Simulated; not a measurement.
# Sn⁺ in [Kr] 4d10 5s2 5p1: an all-electron calculation

What are the levels of the tin ion Sn+, how large are its shells, and how does its energy divide?

Method: scalar-relativistic Kohn-Sham, PBE, spin-polarised, spherical densities, finite nucleus; open shells are filled with parallel spins first. Code: a radial shooting solver on a logarithmic mesh, Libxc functionals.

## Step 1: What is computed

```
element            : tin (Z = 50)
charge             : +1
electrons          : 49
configuration      : [Kr] 4d10 5s2 5p1
nuclear rms radius : 4.6519 fm
```

The outer shells:

Sn⁺
```
[Kr] core
4d [↑↓][↑↓][↑↓][↑↓][↑↓]
5s [↑↓]
5p [↑ ][  ][  ]
```

## Step 2: The calculation

Settings of this run:

```text
Z 50
configuration [Kr] 4d10 5s2 5p1 6s0 4f0
relativity scalar-relativistic
functional pbe,pbe
spin polarised
nucleus finite rms 4.6519 fm
c 137.035999084
```

Command:

```
> python run_ks.py task.json out
```

This one command runs every case of the session in turn.

**Question.** What will this run give?

**Answer**, as computed:

| quantity | value |
| --- | --- |
| total energy | -6176.79603 hartree |
| exchange-correlation share of it | 2.66 % |
| −T/E | 1.0440 |
| highest occupied level | 5p up, -10.619 eV |
| most extended occupied level | 5p up, <r> = 2.89 bohr |
| radius at density 0.001 e/bohr³ | 4.21 bohr |
| maxima of the radial density | 4 |
| ionisation energy, NIST | 14.633 (exp.) eV |

**Reading.** 5 principal shells are occupied and 4 maxima appear in the radial density; where shells overlap, one shows as a shoulder or not at all. −T/E is 1.044: with relativity the kinetic term as defined here no longer equals −E. The top level binds by 10.619 eV, 73 % of the NIST ionisation energy of 14.633 eV; the potential of a semilocal functional falls off too fast, so its top eigenvalue is too shallow. Open shells are spherical and high-spin; term and fine-structure splittings are not resolved. Spin-orbit splitting is averaged out at the scalar-relativistic level.

**Sources of the measured values.**

NIST reports: ionisation energy of Sn⁺ 14.6331 eV.

Cost: the run behind this took 0.32 s of wall time on one thread (processor not recorded).
